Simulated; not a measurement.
# Si2GeH (quartet): inputs that go wrong

2 inputs are run for Si2GeH (quartet) as typed; the log has to tell whether the result can be used and what must change.

Method: the settings change from run to run; program: unnamed code, Gaussian basis.

## 1. The geometry

The geometry is a PBE0/def2-TZVP stationary point (not a proven minimum). No spin-orbit coupling is included. The filled d shell of Ge may be among the frozen orbitals whatever the setting's name suggests; the logs give the count.

4 atoms, charge 0, spin multiplicity 4.

Atoms are counted from 1 here; the program's logs count them from 0.

Bond lengths: Ge1–Si2 2.343 Å, Si2–Si3 2.244 Å, Si3–H4 1.654 Å. Angles: Ge1–Si2–Si3 169.0°, Si2–Si3–H4 53.0°.

## 2. Attempt 1

The input, in.yaml:

```yaml
crystal:
  periodic: [false, false, false]
  atoms:
    - {symbol: Ge, position_ang: [0.000020, -0.248209, 2.585879]}
    - {symbol: Si, position_ang: [-0.000008, -0.469422, 0.253680]}
    - {symbol: Si, position_ang: [0.000029, -0.249426, -1.979811]}
    - {symbol: H, position_ang: [-0.000042, 0.967057, -0.859748]}
basis:
  gaussian: {orbitals: STO-3G, fitting: {mean_field: def2-universal-jkfit}}
correlation: {active_space: {window: {electrons: 5, orbitals: 5}}}
magnetization: {spin_polarized: true, initial_magnetization: 3}
```

Run with:

```sh
$ dft run in.yaml --threads 1 --pin off --events-out ev --progress --plain --max-ram 2393MiB
```

The log of the run:

```text
Error: invalid value for `correlation.active_space`: it starts from restricted Hartree–Fock orbitals; set hamiltonian.xc: hf without magnetization.spin_polarized
```

Run time: 0.03 s. Hardware: 1 thread of Intel Xeon at 2.50GHz, shared host.

Diagnosis: The run was refused. An active space is asked on unrestricted orbitals. Fix: drop spin_polarized: true.

## 3. Attempt 2

The input, in.yaml:

```yaml
crystal:
  periodic: [false, false, false]
  atoms:
    - {symbol: Ge, position_ang: [0.000020, -0.248209, 2.585879]}
    - {symbol: Si, position_ang: [-0.000008, -0.469422, 0.253680]}
    - {symbol: Si, position_ang: [0.000029, -0.249426, -1.979811]}
    - {symbol: H, position_ang: [-0.000042, 0.967057, -0.859748]}
basis:
  gaussian: {orbitals: cc-pVDZ}
magnetization: {spin_polarized: false, initial_magnetization: 11}
correlation: {method: ccsd, electrons: outside_noble_gas}
output: {forces: true}
```

Launched as before.

The log of the run:

```text
Functional definition: HF
  name "HF"
  cite "Fock, Z. Phys. 61, 126 (1930) doi:10.1007/BF01340294"
  parent pbe
  exchange = exact_x
  correlation = 0
743 factors; integrals over basis functions are off by at most 1.5e-3 eV
mean field evaluation 1: about -72189.8704 eV, gradient 1.5e1 eV
mean field evaluation 2: about -72189.8978 eV, gradient 1.5e1 eV
mean field evaluation 4: about -72192.7529 eV, gradient 1.9e0 eV
mean field evaluation 8: about -72192.8457 eV, gradient 1.7e-1 eV
mean field evaluation 16: about -72192.7959 eV, gradient 7.9e-1 eV
mean field evaluation 32: about -72189.6625 eV, gradient 8.5e-1 eV
mean field evaluation 64: about -72189.6027 eV, gradient 9.0e-2 eV
mean field evaluation 96: about -72189.6377 eV, gradient 5.8e-2 eV
mean field -72192.84670834 eV, -2653.0381824625 hartree, gradient 8.3e-6 eV, S^2 35.750000; 3 other end points of the search recorded, 0 dependent functions left out
determinant -72192.84670834 eV, -2653.0381824625 hartree, with singles and doubles -72196.56725245 eV, -2653.1749099366 hartree
determinant -72189.66059975 eV, -2652.9210951314 hartree, with singles and doubles -72194.12094535 eV, -2653.0850098087 hartree
determinant -72189.60286997 eV, -2652.9189736011 hartree, with singles and doubles -72193.41622744 eV, -2653.0591119033 hartree
24 core orbitals not correlated: weight in the atoms' cores, before any rotation towards them, 0.999 or more for the frozen orbitals, at most 0.000 for the correlated occupied ones
reference -72192.84670834 eV, -2653.0381824625 hartree; 12, 1 occupied and 32, 43 virtual orbitals, 743 factors
second order -2.90887182 eV of doubles, -0.06362294 eV of singles
cycle   1  -3.72088602 eV  change   -3.4e-4 eV  update   1.9e-3
cycle   2  -3.72172396 eV  change   -8.4e-4 eV  update   1.3e-3
cycle   3  -3.72174378 eV  change   -2.0e-5 eV  update   6.0e-4
cycle   4  -3.72204374 eV  change   -3.0e-4 eV  update   3.8e-4
cycle   5  -3.72247704 eV  change   -4.3e-4 eV  update   1.3e-4
cycle   6  -3.72262308 eV  change   -1.5e-4 eV  update   5.1e-5
cycle   7  -3.72261638 eV  change    6.7e-6 eV  update   1.8e-5
cycle   8  -3.72261085 eV  change    5.5e-6 eV  update   6.4e-6
cycle   9  -3.72260972 eV  change    1.1e-6 eV  update   2.0e-6
cycle  10  -3.72261098 eV  change   -1.3e-6 eV  update   7.9e-7
the calculation of the forces begins
Total energy: -72196.56931933 eV, -2653.1749858929 hartree
Atom 0 at     0.000020    -0.248209     2.585879 Å, force     0.000055     0.615185     7.077114 eV/Å
Atom 1 at    -0.000008    -0.469422     0.253680 Å, force    -0.000047    -2.564541    -2.184389 eV/Å
Atom 2 at     0.000029    -0.249426    -1.979811 Å, force     0.000190    -2.542491    -6.226773 eV/Å
Atom 3 at    -0.000042     0.967057    -0.859748 Å, force    -0.000197     4.491847     1.334047 eV/Å
Dipole moment:    -0.000006     0.130849     0.490101 e Å
```

Wall time 28 s (1 thread of Intel Xeon at 2.50GHz, shared host).

**Diagnosis.** The run converged, which proves nothing about the input. Far too many unpaired electrons are asked for. Its energy belongs to the state of multiplicity 12, not to the quartet that was meant. Cure: set initial_magnetization to that of the wanted state.

## 4. Summary

```
attempt                 level      ended                                              cause    time
      1    CASSCF(5,5)/STO-3G    refused  an active space is asked on unrestricted orbitals  0.03 s
      2  CCSD on ROHF/cc-pVDZ  converged      far too many unpaired electrons are asked for    28 s
```

1 refused, 1 converged. The input that converges on a wrong geometry or spin is the dangerous one: no error points at it, so geometry and ⟨S²⟩ have to be checked.
